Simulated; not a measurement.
# ClH₃N₂OW: Born-Oppenheimer dynamics

What does ClH₃N₂OW do in its first 30 fs with a Nosé-Hoover thermostat, with the temperature set to 500 K?

The runs use an electronic-structure code, Gaussian basis; PBE/def2-SVP with D3(BJ) dispersion.

## 1. Structure used throughout

An earlier PBE0-D4 in a triple-zeta def2 set relaxation fixed the geometry. W takes the def2 core potential; no spin-orbit term is included.

SMILES `[NH]=[W](=[NH])([OH])[Cl]`, 8 atoms, charge 0, spin multiplicity 1.

Atoms are counted from 1 here; the program's logs count them from 0.

Bond lengths: N1–W2 1.745 Å, N1–H6 1.008 Å, W2–N3 1.743 Å, W2–O4 1.893 Å, W2–Cl5 2.290 Å, N3–H7 1.007 Å, O4–H8 0.960 Å. Angles: W2–N1–H6 154.2°, N1–W2–N3 111.3°, N1–W2–O4 108.5°, N1–W2–Cl5 108.0°, N3–W2–O4 107.4°, N3–W2–Cl5 108.4°, O4–W2–Cl5 113.3°, W2–N3–H7 157.7°, W2–O4–H8 120.6°.

Coordinates:

```mol
ClH3N2OW
  3D, bonds by distance, orders not assigned

  8  7  0  0  0  0  0  0  0  0999 V2000
   -0.7554    1.2739    0.3725 N   0  0
    0.2352    0.0004   -0.2912 W   0  0
    1.1984   -0.7629    0.9441 N   0  0
   -0.9021   -1.3247   -1.0220 O   0  0
    1.6477    0.9347   -1.8330 Cl  0  0
   -1.0843    1.8763    1.1112 H   0  0
    1.5782   -0.9231    1.8633 H   0  0
   -1.8255   -1.1317   -1.2006 H   0  0
  1  2  8  0
  2  3  8  0
  2  4  8  0
  2  5  8  0
  1  6  8  0
  3  7  8  0
  4  8  8  0
M  END
```

## 2. Dynamics

File in.yaml:

```yaml
crystal:
  periodic: [false, false, false]
  atoms:
    - {symbol: N, position_ang: [-0.755409, 1.273855, 0.372460]}
    - {symbol: W, position_ang: [0.235227, 0.000410, -0.291228]}
    - {symbol: N, position_ang: [1.198359, -0.762938, 0.944085]}
    - {symbol: O, position_ang: [-0.902124, -1.324660, -1.021994]}
    - {symbol: Cl, position_ang: [1.647745, 0.934706, -1.833006]}
    - {symbol: H, position_ang: [-1.084333, 1.876318, 1.111173]}
    - {symbol: H, position_ang: [1.578189, -0.923145, 1.863264]}
    - {symbol: H, position_ang: [-1.825457, -1.131746, -1.200553]}
basis:
  gaussian: {orbitals: def2-SVP}
hamiltonian: {xc: {name: PBE}, dispersion: d3bj}
md: {timestep: 1 fs, n_steps: 30, ensemble: nvt_nose_hoover, temperature: 500, initial_velocities: maxwell_boltzmann, seed: 501}
```

On the command line:

```console
dft run in.yaml --threads 4 --pin off --events-out ev --progress --plain --max-ram 10444MiB
```

Standard output:

```text
Functional definition: PBE
  name "PBE"
  cite "Perdew, Burke & Ernzerhof, Phys. Rev. Lett. 77, 3865 (1996) doi:10.1103/PhysRevLett.77.3865"
  parent pbe
  parameter kappa = 0.804
  parameter beta = 0.06672455060314922
  exchange = pbe_x(kappa = kappa, mu = beta*pi^2/3)
  correlation = pbe_c(beta = beta)
1163 factors; their error is unknown
mean field evaluation 1: about -19386.0607 eV, gradient 1.1e2 eV
mean field evaluation 2: about -19153.5956 eV, gradient 2.9e2 eV
mean field evaluation 4: about -19407.8901 eV, gradient 3.8e1 eV
mean field evaluation 8: about -19411.1660 eV, gradient 3.1e0 eV
mean field evaluation 16: about -19411.1285 eV, gradient 1.8e-3 eV
mean field -19411.12845389 eV, -713.3458133449 hartree, gradient 1.7e-5 eV, S^2 0.000000; 0 other end points of the search recorded, 0 dependent functions left out
the calculation of the forces begins
reference -19411.12852130 eV, -713.3458158221 hartree; 28, 28 occupied and 79, 79 virtual orbitals, 1163 factors
md step     0: t =     0.00 fs  T =   500.0 K  F+E_penalty+E_count = -19411.33415045 eV  E_kin = 0.387780 eV  conserved = -19410.94637046 eV  (32 SCF iters)
these checks for a lower state are left out or cut short: starts, cluster_reference, orbital_swaps, neighbouring_geometries, increment
1163 factors; their error is unknown
mean field -19411.14975503 eV, -713.3465961476 hartree, gradient 7.8e-6 eV, S^2 0.000000; 0 other end points of the search recorded, 0 dependent functions left out
the calculation of the forces begins
reference -19411.14982243 eV, -713.3465986244 hartree; 28, 28 occupied and 79, 79 virtual orbitals, 1163 factors
md step     1: t =     1.00 fs  T =   526.3 K  F+E_penalty+E_count = -19411.35496656 eV  E_kin = 0.408166 eV  conserved = -19410.94680034 eV  (34 SCF iters, 13 dispersion substeps)
these checks for a lower state are left out or cut short: starts, cluster_reference, orbital_swaps, neighbouring_geometries, increment
1163 factors; their error is unknown
mean field evaluation 32: about -19411.1607 eV, gradient 2.0e-1 eV
mean field -19411.16082455 eV, -713.3470029449 hartree, gradient 7.9e-6 eV, S^2 0.000000; 0 other end points of the search recorded, 0 dependent functions left out
the calculation of the forces begins
reference -19411.16089193 eV, -713.3470054209 hartree; 28, 28 occupied and 79, 79 virtual orbitals, 1163 factors
md step     2: t =     2.00 fs  T =   539.0 K  F+E_penalty+E_count = -19411.36544730 eV  E_kin = 0.418001 eV  conserved = -19410.94744118 eV  (35 SCF iters, 13 dispersion substeps)
[... from here on, the SCF cycles and remarks between the steps are left out ...]
md step     3: t =     3.00 fs  T =   528.8 K  F+E_penalty+E_count = -19411.35721694 eV  E_kin = 0.410107 eV  conserved = -19410.94709395 eV  (34 SCF iters, 13 dispersion substeps)
md step     4: t =     4.00 fs  T =   502.3 K  F+E_penalty+E_count = -19411.33574195 eV  E_kin = 0.389578 eV  conserved = -19410.94613364 eV  (35 SCF iters, 13 dispersion substeps)
md step     5: t =     5.00 fs  T =   475.4 K  F+E_penalty+E_count = -19411.31477640 eV  E_kin = 0.368678 eV  conserved = -19410.94605449 eV  (35 SCF iters, 13 dispersion substeps)
md step     6: t =     6.00 fs  T =   449.4 K  F+E_penalty+E_count = -19411.29548253 eV  E_kin = 0.348564 eV  conserved = -19410.94686468 eV  (34 SCF iters, 13 dispersion substeps)
md step     7: t =     7.00 fs  T =   411.7 K  F+E_penalty+E_count = -19411.26637636 eV  E_kin = 0.319287 eV  conserved = -19410.94703311 eV  (35 SCF iters, 13 dispersion substeps)
md step     8: t =     8.00 fs  T =   360.0 K  F+E_penalty+E_count = -19411.22516802 eV  E_kin = 0.279170 eV  conserved = -19410.94594961 eV  (34 SCF iters, 13 dispersion substeps)
md step     9: t =     9.00 fs  T =   312.3 K  F+E_penalty+E_count = -19411.18728492 eV  E_kin = 0.242202 eV  conserved = -19410.94505711 eV  (35 SCF iters, 13 dispersion substeps)
md step    10: t =    10.00 fs  T =   283.5 K  F+E_penalty+E_count = -19411.16543093 eV  E_kin = 0.219847 eV  conserved = -19410.94559426 eV  (34 SCF iters, 13 dispersion substeps)
md step    11: t =    11.00 fs  T =   265.1 K  F+E_penalty+E_count = -19411.15204575 eV  E_kin = 0.205593 eV  conserved = -19410.94651550 eV  (34 SCF iters, 13 dispersion substeps)
md step    12: t =    12.00 fs  T =   242.8 K  F+E_penalty+E_count = -19411.13427556 eV  E_kin = 0.188315 eV  conserved = -19410.94609009 eV  (34 SCF iters, 13 dispersion substeps)
md step    13: t =    13.00 fs  T =   223.5 K  F+E_penalty+E_count = -19411.11802553 eV  E_kin = 0.173301 eV  conserved = -19410.94493423 eV  (34 SCF iters, 13 dispersion substeps)
md step    14: t =    14.00 fs  T =   225.9 K  F+E_penalty+E_count = -19411.11977362 eV  E_kin = 0.175230 eV  conserved = -19410.94484944 eV  (34 SCF iters, 13 dispersion substeps)
md step    15: t =    15.00 fs  T =   251.4 K  F+E_penalty+E_count = -19411.14063696 eV  E_kin = 0.194945 eV  conserved = -19410.94612077 eV  (34 SCF iters, 13 dispersion substeps)
md step    16: t =    16.00 fs  T =   278.3 K  F+E_penalty+E_count = -19411.16230174 eV  E_kin = 0.215854 eV  conserved = -19410.94703384 eV  (34 SCF iters, 13 dispersion substeps)
md step    17: t =    17.00 fs  T =   292.3 K  F+E_penalty+E_count = -19411.17213165 eV  E_kin = 0.226711 eV  conserved = -19410.94619592 eV  (34 SCF iters, 13 dispersion substeps)
md step    18: t =    18.00 fs  T =   306.6 K  F+E_penalty+E_count = -19411.18197713 eV  E_kin = 0.237786 eV  conserved = -19410.94518420 eV  (33 SCF iters, 13 dispersion substeps)
md step    19: t =    19.00 fs  T =   336.0 K  F+E_penalty+E_count = -19411.20548942 eV  E_kin = 0.260595 eV  conserved = -19410.94614081 eV  (34 SCF iters, 13 dispersion substeps)
md step    20: t =    20.00 fs  T =   364.9 K  F+E_penalty+E_count = -19411.22914026 eV  E_kin = 0.283021 eV  conserved = -19410.94766155 eV  (34 SCF iters, 13 dispersion substeps)
md step    21: t =    21.00 fs  T =   368.8 K  F+E_penalty+E_count = -19411.23149604 eV  E_kin = 0.286005 eV  conserved = -19410.94735747 eV  (33 SCF iters, 13 dispersion substeps)
md step    22: t =    22.00 fs  T =   352.1 K  F+E_penalty+E_count = -19411.21674117 eV  E_kin = 0.273067 eV  conserved = -19410.94587607 eV  (34 SCF iters, 13 dispersion substeps)
md step    23: t =    23.00 fs  T =   339.9 K  F+E_penalty+E_count = -19411.20646460 eV  E_kin = 0.263617 eV  conserved = -19410.94538710 eV  (34 SCF iters, 13 dispersion substeps)
md step    24: t =    24.00 fs  T =   340.7 K  F+E_penalty+E_count = -19411.20788723 eV  E_kin = 0.264251 eV  conserved = -19410.94652564 eV  (34 SCF iters, 13 dispersion substeps)
md step    25: t =    25.00 fs  T =   335.5 K  F+E_penalty+E_count = -19411.20447224 eV  E_kin = 0.260234 eV  conserved = -19410.94749358 eV  (34 SCF iters, 13 dispersion substeps)
md step    26: t =    26.00 fs  T =   309.6 K  F+E_penalty+E_count = -19411.18277698 eV  E_kin = 0.240095 eV  conserved = -19410.94630258 eV  (34 SCF iters, 13 dispersion substeps)
md step    27: t =    27.00 fs  T =   282.4 K  F+E_penalty+E_count = -19411.15962716 eV  E_kin = 0.218985 eV  conserved = -19410.94461697 eV  (33 SCF iters, 13 dispersion substeps)
md step    28: t =    28.00 fs  T =   279.9 K  F+E_penalty+E_count = -19411.15816546 eV  E_kin = 0.217100 eV  conserved = -19410.94539687 eV  (33 SCF iters, 13 dispersion substeps)
md step    29: t =    29.00 fs  T =   291.6 K  F+E_penalty+E_count = -19411.16841062 eV  E_kin = 0.226117 eV  conserved = -19410.94700784 eV  (33 SCF iters, 13 dispersion substeps)
these checks for a lower state are left out or cut short: starts, cluster_reference, orbital_swaps, neighbouring_geometries, increment
1163 factors; their error is unknown
mean field evaluation 256: about -19410.9632 eV, gradient 1.6e-5 eV
mean field -19410.96322690 eV, -713.3397413650 hartree, gradient 1.6e-5 eV, S^2 0.000000; 0 other end points of the search recorded, 0 dependent functions left out
the calculation of the forces begins
reference -19410.96329470 eV, -713.3397438569 hartree; 28, 28 occupied and 79, 79 virtual orbitals, 1163 factors
1163 factors; their error is unknown
mean field -19410.96322690 eV, -713.3397413650 hartree, gradient 1.9e-5 eV, S^2 0.000000; 1 other end points of the search recorded, 0 dependent functions left out
the calculation of the forces begins
reference -19410.96329470 eV, -713.3397438569 hartree; 28, 28 occupied and 79, 79 virtual orbitals, 1163 factors
md step    30: t =    30.00 fs  T =   292.5 K  F+E_penalty+E_count = -19411.16836991 eV  E_kin = 0.226823 eV  conserved = -19410.94667244 eV  (32 SCF iters, 13 dispersion substeps)
Total energy: -19411.16843772 eV, -713.3472827237 hartree
Atom 0 at    -0.661803     1.294179     0.347000 Å, force    -1.574386     2.554002     1.493241 eV/Å
Atom 1 at     0.218230    -0.015740    -0.312583 Å, force     0.465005    -1.009921    -2.697395 eV/Å
Atom 2 at     1.242122    -0.728675     0.879848 Å, force     0.929862    -0.813459     1.433536 eV/Å
Atom 3 at    -1.015905    -1.408639    -0.814111 Å, force    -0.002819     0.003003    -0.469315 eV/Å
Atom 4 at     1.726979     1.027117    -1.770968 Å, force    -0.268511    -0.245496    -0.028143 eV/Å
Atom 5 at    -0.971452     2.039076     0.999740 Å, force     0.138306    -0.499151    -0.333951 eV/Å
Atom 6 at     1.648753    -0.719964     1.814401 Å, force     0.119834    -0.044130     0.237984 eV/Å
Atom 7 at    -1.798483    -1.227846    -1.380336 Å, force     0.192709     0.055153     0.364044 eV/Å
Dipole moment:    -0.424046     0.130874     0.280368 e Å
```

It took 32 s on 4 threads of Arm Neoverse V2, shared host.

## 3. The trajectory

One row in 2; energies are counted from the first frame:

| time (fs) | T (K) | potential (meV) | conserved (meV) | N1–W2 (Å) |
| --- | --- | --- | --- | --- |
| 0.0 | 500 | 0.0 | 0.00 | 1.745 |
| 2.0 | 539 | -31.3 | -1.07 | 1.760 |
| 4.0 | 502 | -1.6 | 0.24 | 1.778 |
| 6.0 | 449 | 38.7 | -0.50 | 1.796 |
| 8.0 | 360 | 109.0 | 0.42 | 1.811 |
| 10.0 | 283 | 168.7 | 0.78 | 1.817 |
| 12.0 | 243 | 199.9 | 0.28 | 1.817 |
| 14.0 | 226 | 214.4 | 1.52 | 1.811 |
| 16.0 | 278 | 171.8 | -0.66 | 1.802 |
| 18.0 | 307 | 152.2 | 1.19 | 1.786 |
| 20.0 | 365 | 105.0 | -1.29 | 1.765 |
| 22.0 | 352 | 117.4 | 0.49 | 1.743 |
| 24.0 | 341 | 126.3 | -0.16 | 1.727 |
| 26.0 | 310 | 151.4 | 0.07 | 1.716 |
| 28.0 | 280 | 176.0 | 0.97 | 1.710 |
| 30.0 | 292 | 165.8 | -0.30 | 1.710 |

Positions (Å) and forces (eV/Å) at 30.0 fs:

```xyz
8

N    -0.662    1.294    0.347   -1.574    2.554    1.493
W     0.218   -0.016   -0.313    0.465   -1.010   -2.697
N     1.242   -0.729    0.880    0.930   -0.813    1.434
O    -1.016   -1.409   -0.814   -0.003    0.003   -0.469
Cl    1.727    1.027   -1.771   -0.269   -0.245   -0.028
H    -0.971    2.039    1.000    0.138   -0.499   -0.334
H     1.649   -0.720    1.814    0.120   -0.044    0.238
H    -1.798   -1.228   -1.380    0.193    0.055    0.364
```

## 4. Results

```
                              quantity                          value
                                length             30 steps of 1.0 fs
     temperature, first and last frame                     500, 292 K
              temperature, second half  mean 314 K, from 251 to 369 K
                swing of the potential                        247 meV
largest change of the conserved energy                       1.75 meV
                        range of N1–W2               1.709 to 1.818 Å
```

What this shows: From 500 K at the start the temperature swings between 223 and 539 K: with 8 atoms it has no steady value yet; starting near a minimum, about half of the kinetic energy flows into the potential. The conserved energy moves by 1.75 meV, 0.7 % of the potential's swing, so the step is short enough for this stretch. N1–W2 swings most, by 0.11 Å; no bond breaks. A run of 30 fs gives no averages.
